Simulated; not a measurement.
# LaS (110): surface energy and levels

Aim: for LaS, compute energy, relaxation and work function or band edges of the (110) face.

Computed with an electronic-structure code (DFT PBEsol, scalar-relativistic, plane waves, PAW, unless a step's input says otherwise).

1 further run of the same task is left out (set aside as unsound or not needed).

### Step 1. Starting point

It takes space group Fm-3m (No. 225, cubic). Conventional cell: a = 5.805 Å, b = 5.805 Å, c = 5.805 Å, α = 90.00°, β = 90.00°, γ = 90.00°. La (site symmetry m-3m) is surrounded by 6 S at 2.90 Å. S (site symmetry m-3m) is surrounded by 6 La at 2.90 Å.

Structure file:

```
La S
1.0
     0.00000    2.90261    2.90261
     2.90261    0.00000    2.90261
     2.90261    2.90261    0.00000
La S
1 1
Direct
  0.00000 0.00000 0.00000
  0.50000 0.50000 0.50000
```

This cell was relaxed beforehand with the same method: volume 24.45 Å³/atom, gap on the mesh none (metal).

### Step 2. Bulk reference on the slab's mesh

File input.yaml:

```yaml
crystal:
  lattice:
    - [4.1049125969, 0.0, 0.0]
    - [0.0, 5.8052230668, 0.0]
    - [2.0524562984, 2.9026115334, 2.0524562984]
  atoms:
    - { symbol: La, position: [0.0, 0.0, 0.0] }
    - { symbol: S, position: [0.0, 0.5, 0.0] }
basis:
  ecutwfc: 420
kpoints:
  mp_grid: { grid: [9, 6, 17] }
hamiltonian:
  xc: pbesol
scf:
  occupations: { method: gaussian, width: 0.1 }
output:
  forces: true
  stress: true
  eigenvalues: true
  write_density: true
  write_potential: true
  elf: true
  volumetric_format: npy
```

The run is started by

```sh
dft run input.yaml --threads 1 --pin off --max-ram 2560MiB --backend cpu --events-out ev --progress --plain --runs-dir out
```

The program printed, cut to the lines that bear on the results:

```text
Warning: crystal.symmetry: narrowed to the stabiliser of the k-point mesh — unitary ops 48 → 2; excluded 46 operations that carry a point of the 9×6×17 mesh (shift [0, 0, 0]) off the mesh (the run samples exactly the mesh kpoints.mp_grid names, as under crystal.symmetry.detect: false, and [...]
Warning: RAYON_NUM_THREADS=1 ignored (pool sized by the plan → 1); use --threads N
[...]
Pseudopotentials: kind: paw
Pseudopotential: La, paw, valence charge 11, recommended cutoff 420 eV (normal), La.paw
Pseudopotential: S, paw, valence charge 6, recommended cutoff 420 eV (normal), S.paw
Functional definition: PBEsol
[...]
Crystal: 2 atoms, lattice volume = 48.910 Å³
Basis set: ecut = 420 eV, 941 PW (Γ), exchange–correlation on 60×80×60 points (8 copies of the dense FFT grid, shifted against one another)
Bands: 13, of which v1, the nominal top of the filled ones, is band 9 counted from 1 (8 counted from 0)
Symmetry: 2 space group operations
k-points: 460 of 918
[...]
SCF iter   1: F=—  HF=-7050.662641 eV  |F-HF|=—  |Δ(HF+E_count)|=         —  Δρ=4.03e-3  dr2=1.32e-2  ethr=1.77e-3  ⟨swp⟩=4.4  Hψ=30164  notcnv=0
[...]
SCF iter   6: F=-7050.658137 eV  HF=-7050.658137 eV  |F-HF|=6.27e-9  |Δ(HF+E_count)|=   9.58e-8  Δρ=7.97e-6  dr2=1.58e-8  ethr=5.88e-10  ⟨swp⟩=9.5  Hψ=42611  notcnv=0
[...]
SCF converged after 6 iterations
Free energy (F): -7050.658137 eV
[...]
E sigma→0 (E₀):  -7050.655361 eV
Entropy (-TS):   -0.005553 eV (-2.776 meV/atom)
Fermi energy:    11.888454 eV
[...]
--- Forces (eV/Å), atoms counted from 1 ---
  atom   1  La     0.00000000     0.00000000     0.00000000
  atom   2  S      0.00000000     0.00000000     0.00000000
[...]
--- Stress (GPa, compression-positive) ---
       -0.043955       0.030052      -0.007171
        0.030053       0.192717      -0.026661
       -0.007171      -0.026661      -0.121650
  P = ⅓ Tr σ = 0.0090 GPa (0.090 kbar)
--- Band table (eV; the first three rows and the last of 460) ---
  k-point 0: bands = ["-21.0136", "-4.5028", "-4.5012", "-4.5006", "-1.9839", "8.6869", "8.6874", "8.6879", "12.0811", "12.0812", "12.0823", "13.0892", "13.0902"]
[...]
```

Wall time 48 s (1 thread of AMD EPYC (Zen 3), shared host); peak memory 0.56 GiB.

The bulk reference has the slab's in-plane cell, mesh and smearing. Its energy with the smearing taken to zero: -3525.3277 eV/atom.

### Step 3. The (110) slab

Planes are indexed in the bulk's conventional cell (Fm-3m (No. 225)), a = 5.805 Å, b = 5.805 Å, c = 5.805 Å, α = 90.00°, β = 90.00°, γ = 90.00°.

The slab is a (110) slab, 12.3 Å thick as cut, with 15 Å of vacuum; its outer planes are LaS (top) and LaS (bottom).

The slab as cut. Its planes from the bottom up:

```
plane  atoms per cell  height over the lowest (Å)
    1             LaS                        0.00
    2             LaS                        2.05
    3             LaS                        4.10
    4             LaS                        6.16
    5             LaS                        8.21
    6             LaS                       10.26
    7             LaS                       12.31
```

### Step 4. The slab as cut, atoms at the bulk's places

The cell repeats along c, and a dipole correction in the vacuum removes the field between the copies.

File input.yaml:

```yaml
crystal:
  lattice:
    - [4.1049125969, 0.0, 0.0]
    - [0.0, 5.8052230668, 0.0]
    - [0.0, 0.0, 27.3147377906]
  atoms:
    - { symbol: La, position: [0.5, 0.5, 0.2745770455] }
    - { symbol: S, position: [0.5, 0.0, 0.2745770455] }
    - { symbol: La, position: [0.0, 0.0, 0.3497180303] }
    - { symbol: S, position: [0.0, 0.5, 0.3497180303] }
    - { symbol: La, position: [0.5, 0.5, 0.4248590152] }
    - { symbol: S, position: [0.5, 0.0, 0.4248590152] }
    - { symbol: La, position: [0.0, 0.0, 0.5] }
    - { symbol: S, position: [0.0, 0.5, 0.5] }
    - { symbol: La, position: [0.5, 0.5, 0.5751409848] }
    - { symbol: S, position: [0.5, 0.0, 0.5751409848] }
    - { symbol: La, position: [0.0, 0.0, 0.6502819697] }
    - { symbol: S, position: [0.0, 0.5, 0.6502819697] }
    - { symbol: La, position: [0.5, 0.5, 0.7254229545] }
    - { symbol: S, position: [0.5, 0.0, 0.7254229545] }
basis:
  ecutwfc: 420
kpoints:
  mp_grid: { grid: [9, 6, 1] }
hamiltonian:
  xc: pbesol
scf:
  occupations: { method: gaussian, width: 0.1 }
output:
  forces: true
  stress: true
  eigenvalues: true
  write_density: true
  write_potential: true
  elf: true
  volumetric_format: npy
efield:
  axis: 3
  dipole_correction: true
```

The run is started by

```sh
dft run input.yaml --threads 1 --pin off --max-ram 2560MiB --backend cpu --events-out ev --progress --plain --runs-dir out
```

The program printed:

```text
Warning: RAYON_NUM_THREADS=1 ignored (pool sized by the plan → 1); use --threads N
Engine: dft, x86_64-unknown-linux-gnu
[... 4 set-up lines as earlier in the session ...]
  exchange = pbesol_x
  correlation = pbesol_c
Crystal: 14 atoms, lattice volume = 650.908 Å³
Basis set: ecut = 420 eV, 12681 PW (Γ), exchange–correlation on 60×80×384 points (8 copies of the dense FFT grid, shifted against one another)
Bands: 74, of which v1, the nominal top of the filled ones, is band 60 counted from 1 (59 counted from 0)
Symmetry: 4 space group operations
k-points: 20 of 54
Non-local potential: La, projectors of the file, l = 0: 3, l = 1: 2, l = 2: 2, l = 3: 3
Non-local potential: S, projectors of the file, l = 0: 2, l = 1: 2, l = 2: 2
PAW form: soft (Blöchl's): semilocal exchange-correlation on the pseudo side does not see the compensation charge
PAW frozen core: La, regenerated for the run's functional, and the local potential with it (the file was generated under x = pbe(κ = 0.804, μ = 0.2195149727645171), c = pbe(β = 0.06672455060314922))
PAW frozen core: S, regenerated for the run's functional, and the local potential with it (the file was generated under x = pbe(κ = 0.804, μ = 0.2195149727645171), c = pbe(β = 0.06672455060314922))
PAW one-centre angular grid: La, 590 points (default); XC on 64 Gauss nodes
PAW one-centre angular grid: S, 110 points (default); XC on 64 Gauss nodes
Initial density: superposition of atomic densities (neutral atoms: chi_scale 0, normalization atom), corrected by the library's trained network
Initial wavefunctions: pseudopotential atomic-orbital guess
Functional: x = pbesol(κ = 0.804, μ = 0.12345679012345678), c = pbesol(β = 0.046)
SCF iter   1: F=—  HF=-49351.008069 eV  |F-HF|=—  |Δ(HF+E_count)|=         —  Δρ=3.65e-3  dr2=5.82e-1  ethr=1.77e-3  p=0.000 e·Å  D=1.30e-13 V/Å  ΔV_dip=-0.00 eV  dr2_dipole=3.46e-8  V_vac-E_F(+/−)=2.73/2.73 eV  ⟨swp⟩=8.8  Hψ=7923  notcnv=0
efield: sawtooth ramp at fractional position 0.9500 (placed from the atoms, in the widest stretch of the axis that holds none; the zero of the levels goes with the place), width 0.1000; the density the first Hamiltonian is built on has a dipole p = 0.000 e·Å; the dipole correction subtracts the counter field D = 1.30e-13 V/Å, which shifts the + side's vacuum level by -0.00 eV against the − side's; the planar-averaged density in the ramp window peaks in size at 1.2e-4 e/Å³
preconditioner: auto → LDOS  [metal: Δε(μ)=0.015 eV  Ē_g=11.021 eV  σ=0.100 eV  W_gap=0.09  n_scr=96 (ndim 8)  ℏωp=14.9 eV  f_vac=0.413  D(μ)=8.95/eV (n_scr^D=36)  β→1.0]
SCF iter   2: F=—  HF=-49350.966146 eV  |F-HF|=—  |Δ(HF+E_count)|=   4.19e-2  Δρ=2.61e-3  dr2=9.61e-2  ethr=4.89e-4  p=-0.000 e·Å  D=-3.94e-5 V/Å  ΔV_dip=0.00 eV  dr2_dipole=2.33e-7  V_vac-E_F(+/−)=2.27/2.27 eV  ⟨swp⟩=3.6  Hψ=3065  notcnv=0  defer=113
SCF iter   3: F=—  HF=-49350.953461 eV  |F-HF|=—  |Δ(HF+E_count)|=   1.27e-2  Δρ=7.23e-4  dr2=3.32e-2  ethr=8.08e-5  p=-0.000 e·Å  D=-2.25e-5 V/Å  ΔV_dip=0.00 eV  dr2_dipole=9.07e-8  V_vac-E_F(+/−)=2.34/2.34 eV  ⟨swp⟩=2.6  Hψ=2618  notcnv=0  defer=113
SCF iter   4: F=—  HF=-49350.951362 eV  |F-HF|=—  |Δ(HF+E_count)|=   2.10e-3  Δρ=3.61e-4  dr2=3.23e-3  ethr=2.79e-5  p=-0.000 e·Å  D=-1.33e-5 V/Å  ΔV_dip=0.00 eV  dr2_dipole=2.61e-8  V_vac-E_F(+/−)=2.25/2.25 eV  ⟨swp⟩=1.9  Hψ=1691  notcnv=0  defer=113
SCF iter   5: F=—  HF=-49350.951275 eV  |F-HF|=—  |Δ(HF+E_count)|=   8.63e-5  Δρ=9.69e-5  dr2=2.33e-4  ethr=2.71e-6  p=-0.000 e·Å  D=-8.97e-6 V/Å  ΔV_dip=0.00 eV  dr2_dipole=5.59e-9  V_vac-E_F(+/−)=2.20/2.20 eV  ⟨swp⟩=2.1  Hψ=2054  notcnv=0  defer=113
SCF iter   6: F=—  HF=-49350.951430 eV  |F-HF|=—  |Δ(HF+E_count)|=   1.54e-4  Δρ=3.79e-5  dr2=3.53e-5  ethr=1.96e-7  p=-0.000 e·Å  D=-3.54e-6 V/Å  ΔV_dip=0.00 eV  dr2_dipole=8.24e-10  V_vac-E_F(+/−)=2.18/2.18 eV  ⟨swp⟩=2.5  Hψ=2498  notcnv=0  defer=113
SCF iter   7: F=—  HF=-49350.951924 eV  |F-HF|=—  |Δ(HF+E_count)|=   4.94e-4  Δρ=1.48e-5  dr2=3.96e-6  ethr=2.97e-8  p=-0.000 e·Å  D=-1.34e-6 V/Å  ΔV_dip=0.00 eV  dr2_dipole=6.34e-10  V_vac-E_F(+/−)=2.17/2.17 eV  ⟨swp⟩=2.6  Hψ=2630  notcnv=0  defer=113
SCF iter   8: F=—  HF=-49350.951925 eV  |F-HF|=—  |Δ(HF+E_count)|=   1.02e-6  Δρ=5.88e-6  dr2=6.08e-7  ethr=3.33e-9  p=-0.000 e·Å  D=-6.02e-7 V/Å  ΔV_dip=0.00 eV  dr2_dipole=1.20e-12  V_vac-E_F(+/−)=2.16/2.16 eV  ⟨swp⟩=2.2  Hψ=2448  notcnv=0  defer=113
SCF iter   9: F=—  HF=-49350.951925 eV  |F-HF|=—  |Δ(HF+E_count)|=   1.33e-7  Δρ=2.53e-6  dr2=1.91e-7  ethr=8.40e-11  p=-0.000 e·Å  D=-3.83e-7 V/Å  ΔV_dip=0.00 eV  dr2_dipole=5.06e-12  V_vac-E_F(+/−)=2.16/2.16 eV  ⟨swp⟩=26.5  Hψ=14662  notcnv=0
SCF iter  10: F=-49350.951925 eV  HF=-49350.951925 eV  |F-HF|=2.50e-9  |Δ(HF+E_count)|=   1.01e-7  Δρ=1.28e-6  dr2=4.20e-8  ethr=8.40e-11  p=-0.000 e·Å  D=-1.85e-7 V/Å  ΔV_dip=0.00 eV  dr2_dipole=1.98e-12  V_vac-E_F(+/−)=2.16/2.16 eV  ⟨swp⟩=12.6  Hψ=10870  notcnv=0
WARN: efield: at this solve's end the planar-averaged density reaches 2.17e-5 e/Å³ inside the ramp window [0.9134, 0.0866] (bound 1e-5 e/Å³); the window's nearer edge stands 5.13 Å from this solve's nearest atom along the axis. Its work functions, free energy, forces, stress, dipole, levels and responses can be off, and this figure does not tell by how much. A short vacuum, a low `basis.ecutwfc` or `basis.ecutrho_ratio` and negative occupations (`scf.occupations.method`) can put density there. See the manual's quickstart, § The vacuum guard
SCF 1 converged in 10 iterations: F = -49350.951925 eV  dr2 = 4.20e-8
WARN: The output density's exchange-correlation potential varies sharply where the density is thin. Do not read a vacuum level from v_tot or v_xc, or from such a field of the output density. On a cell that repeats whose density bears no net charge and no dipole along the vacuum's axis use v_es (v_loc + v_h of the components); under efield.dipole_correction with no amplitude use v_es + v_field, which holds any external_charges[].barrier, or the levels of the report's work_function block, which leave it out; under a non-zero efield.amplitude the vacuum is tilted and has no level; on a cell that repeats and bears such a dipole with no correction it is tilted too, and efield.dipole_correction with no amplitude gives each side of its ramp a level where efield: is served; in a cell that repeats whose density bears a net charge (total_charge, or a fill off its count) it is curved and has none; of a slab under crystal.periodic whose density bears no net charge use v_es, which has a level on each side, short of where the two are joined; of another it falls or rises all the way out and has none; of a slab beside external_charges read slab_vacuum_level instead, which it has where they leave it neutral. The grid or the basis barely resolves most such structure, and the values can differ between equally converged runs; as a rule a tighter scf.convergence.dr2_threshold does not remove it. Where the density itself ripples (under the LDA too) a higher basis.ecutwfc lessens it. The files hold the spikes' plane waves up to the density's cutoff. Files: v_tot_of_output_density and the like, and their columns of v_z.tsv (output.write_potential); v_xc_of_output_density and the like, and their columns of v_comp_z.tsv (output.write_potential_components). Measured: with its Gaussian average of σ = 0.25 Å subtracted twice, the exchange-correlation potential is over 0.1 eV at 5222 of the grid points where the equally averaged density (valence and model cores) is under 1e-3 e/Å³, and 0.711 eV at the most among them, at an averaged density of 1.5e-6 e/Å³. The input density's (outcome.potential() and, of a run that writes arrays, v_tot and v_xc) is over 0.1 eV, so measured, at 6615 points of its own thin density, 1.31 eV at the most. See output.write_potential in the manual, Limitations
SCF converged after 10 iterations
Free energy (F): -49350.951925 eV
Harris-Foulkes:  -49350.951925 eV  (|F-HF|=2.50e-9)
Internal energy: -49350.903640 eV  (E = F + TS)
E sigma→0 (E₀):  -49350.927783 eV
Entropy (-TS):   -0.048285 eV (-3.449 meV/atom)
Fermi energy:    5.244583 eV
Dipole field:    D = 0.000001 V/Å  (p = 0.000003 e·Å, saw-weighted, corrected)
Work function:   Φ+ = 2.1645 eV   Φ− = 2.1648 eV
Levels:          The Fermi level and band energies are counted from a zero that moves with the ramp; work functions are not
Vacuum region:   at the solve's end the planar-averaged density reaches 2.17e-5 e/Å³ inside the ramp window [0.9134, 0.0866] (bound 1e-5 e/Å³)
--- Per-component energies (eV) ---
  E_band       = -906.606439
  E_kinetic    = 2101.417296
  E_local      = -58212.769130  (includes V_loc(G=0)·N_el)
  E_nonlocal   = 885.070034
  E_hartree    = 28232.923295
  E_xc         = -1646.757493
  E_vxc        = -1649.709439  (∫ρ·V_xc dr)
  E_paw        = -41396.104175  (= ΣΔE_a)
  E_vpaw       = -496.498974  (= ΣTr[D̂ρ^β])
  E_aug_tail   = 0.000011  (compensation charges beyond the density's cutoff)
  E_efield     = 0.000000  (sawtooth field / dipole correction)
  E_vefield    = 0.000000  (∫n·V_field dr)
  E_ewald      = 20683.696310
  E_core_change = 1.620211  (= ΣΔE_core)
  E_smearing   = -0.048285  (= −TS)
  E_closure    = -0.000000  (closes the sum)
  Σ components = -49350.951925   (vs F -49350.951925, Δ=0.00e0)
--- Forces (eV/Å), atoms counted from 1 ---
  atom   1  La     0.00000000     0.00000000     0.95528685
  atom   2  S      0.00000000     0.00000000    -0.17360820
  atom   3  La     0.00000000     0.00000000    -0.17645037
  atom   4  S      0.00000000     0.00000000    -0.51338012
  atom   5  La     0.00000000     0.00000000    -0.18757613
  atom   6  S      0.00000000     0.00000000     0.01174301
  atom   7  La     0.00000000     0.00000000     0.00000015
  atom   8  S      0.00000000     0.00000000     0.00000029
  atom   9  La     0.00000000     0.00000000     0.18757604
  atom  10  S      0.00000000     0.00000000    -0.01174319
  atom  11  La     0.00000000     0.00000000     0.17645058
  atom  12  S      0.00000000     0.00000000     0.51338058
  atom  13  La     0.00000000     0.00000000    -0.95528826
  atom  14  S      0.00000000     0.00000000     0.17360732
  max |Σ_I F_I| component: 1.46e-6 eV/Å
--- Stress (GPa, compression-positive) ---
       -0.690918       0.000000       0.000000
        0.000000      -1.583174       0.000000
        0.000000       0.000000      -0.797912
  P = ⅓ Tr σ = -1.0240 GPa (-10.240 kbar)
--- Band table (eV; the first three rows and the last of 20) ---
  k-point 0: bands = ["-28.3322", "-28.3322", "-27.6434", "-27.5971", "-27.5647", "-27.5388", "-27.5379", "-12.4166", "-12.3864", "-12.1407", "-12.1385", "-12.0300", "-11.9342", "-11.8684", "-11.8682", "-11.8429", "-11.6698", "-11.6593", "-11.5931", "-11.4642", "-11.4048", "-11.3126", "-11.2904", "-11.2869", "-11.1942", "-11.1826", "-11.1375", "-11.1371", "-8.4874", "-8.3348", "-8.0902", "-7.8516", "-7.6277", "-7.3255", "-7.2323", "0.0883", "0.2332", "0.6398", "0.7113", "0.8501", "0.9896", "1.1115", "1.4504", "1.4816", "1.5020", "1.5327", "1.6323", "1.6563", "1.6837", "1.8937", "1.9193", "2.2537", "2.3318", "2.3391", "2.5198", "2.6413", "3.6827", "4.4984", "5.0754", "5.2558", "5.3502", "5.3518", "5.4672", "5.5218", "5.5546", "5.7737", "5.8610", "5.8692", "6.0970", "6.1253", "6.1829", "6.3211", "6.3359", "6.3599"]
  k-point 1: bands = ["-28.3318", "-28.3318", "-27.6367", "-27.5934", "-27.5658", "-27.5441", "-27.5415", "-12.4668", "-12.4286", "-12.2179", "-12.1909", "-12.1085", "-12.0549", "-11.8660", "-11.8658", "-11.8527", "-11.6486", "-11.6209", "-11.5118", "-11.3967", "-11.3878", "-11.3681", "-11.2813", "-11.2384", "-11.2154", "-11.1959", "-11.1547", "-11.1484", "-8.3238", "-8.1940", "-7.9609", "-7.7284", "-7.5187", "-7.2141", "-7.1258", "0.0023", "0.1307", "0.5602", "0.6772", "0.8154", "0.8266", "1.0762", "1.1837", "1.2401", "1.2715", "1.3232", "1.4120", "1.4126", "1.4307", "1.6458", "1.8637", "1.8992", "1.9197", "2.2063", "2.4714", "2.5906", "3.7515", "4.5389", "5.0575", "5.2904", "5.4057", "5.5092", "5.5258", "5.7009", "5.7609", "5.7665", "5.9636", "5.9981", "6.0990", "6.2251", "6.2365", "6.2578", "6.2924", "6.3715"]
  k-point 2: bands = ["-28.3310", "-28.3310", "-27.6189", "-27.5834", "-27.5733", "-27.5538", "-27.5511", "-12.5616", "-12.5028", "-12.3744", "-12.2963", "-12.1884", "-12.1527", "-11.9373", "-11.8612", "-11.8612", "-11.7079", "-11.6063", "-11.3876", "-11.3439", "-11.3410", "-11.3129", "-11.2555", "-11.2357", "-11.2130", "-11.2016", "-11.1891", "-11.1777", "-8.0153", "-7.8974", "-7.6952", "-7.4711", "-7.2866", "-6.9788", "-6.8991", "-0.2270", "-0.1576", "0.2905", "0.2922", "0.5409", "0.6116", "0.6899", "0.7331", "0.7492", "0.7749", "1.0083", "1.0328", "1.0736", "1.1894", "1.3422", "1.4824", "1.5735", "1.8180", "2.1081", "2.3815", "2.4981", "3.9574", "4.6515", "4.8373", "5.3412", "5.3990", "5.6569", "5.6981", "5.9762", "6.0591", "6.2266", "6.2279", "6.2384", "6.2523", "6.2715", "6.3109", "6.3406", "6.3477", "6.3751"]
  k-point 19: bands = ["-28.3072", "-28.3072", "-27.5704", "-27.5612", "-27.5476", "-27.5322", "-27.5297", "-12.5548", "-12.5041", "-12.4486", "-12.3565", "-12.2492", "-12.2171", "-12.1892", "-12.1863", "-11.9743", "-11.8988", "-11.6630", "-11.6176", "-11.5997", "-11.5047", "-11.4019", "-11.3738", "-11.3636", "-11.3055", "-11.2526", "-11.2419", "-11.2404", "-7.8121", "-7.6972", "-7.5499", "-7.3166", "-7.1830", "-6.8087", "-6.7505", "-0.3617", "-0.3196", "0.0501", "0.1046", "0.3447", "0.5248", "0.5689", "0.5979", "0.6990", "0.7156", "0.7591", "0.9656", "1.0024", "1.0266", "1.1843", "1.3061", "1.3459", "1.6376", "1.6881", "1.9944", "2.0089", "5.7668", "5.8142", "5.8151", "5.8574", "5.9567", "6.0097", "6.0269", "6.0968", "6.1037", "6.1699", "6.1884", "6.1958", "6.2508", "6.2884", "6.3123", "6.3528", "6.3562", "6.3704"]
```

It took 7.2 min on 1 thread of AMD EPYC (Zen 3), shared host; peak memory 1.1 GiB.

Read from this run: work function 2.16 eV.

Density in a lattice plane of the grid's cell (edges 5.81 and 27.31 Å, at 0.500 of the third edge), which holds La and S.

Ten even steps from ' ' (0.00 e/Å³) to '@' (1.62 e/Å³):
```
            
            
            
            
**::::@@::::
**..::@@::..
            
**..::@@::..
**..::@@::..
            
**..::@@::..
**..::@@::..
            
**..::@@::..
**::::@@::::
            
            
            
            
            
```
Columns run along the first of these edges and rows up along the second, over one cell in 6 and 20 even steps from the bottom left corner. Atoms in the plane (fractional): La at (0.50, 0.27), S at (0.00, 0.27), La at (0.50, 0.42), S at (0.00, 0.42), La at (0.50, 0.58), S at (0.00, 0.58), La at (0.50, 0.73), S at (0.00, 0.73).

ELF in the same plane.

Ten even steps from '0' (0.00) to '9' (0.82):
```
000000
000000
000000
320002
996969
985958
012121
986968
986968
111011
986968
986968
012121
985958
996969
320002
000000
000000
000000
000000
```
Columns run along the first of these edges and rows up along the second, over one cell in 6 and 20 even steps from the bottom left corner. Atoms in the plane (fractional): La at (0.50, 0.27), S at (0.00, 0.27), La at (0.50, 0.42), S at (0.00, 0.42), La at (0.50, 0.58), S at (0.00, 0.58), La at (0.50, 0.73), S at (0.00, 0.73).

Both are smooth fields of the valence electrons: close to the nuclei they are not physical.

Outside the cores ELF peaks at 0.88 in the shell around S, 0.9 Å from S.

(Part 1 of 2 ends here.)
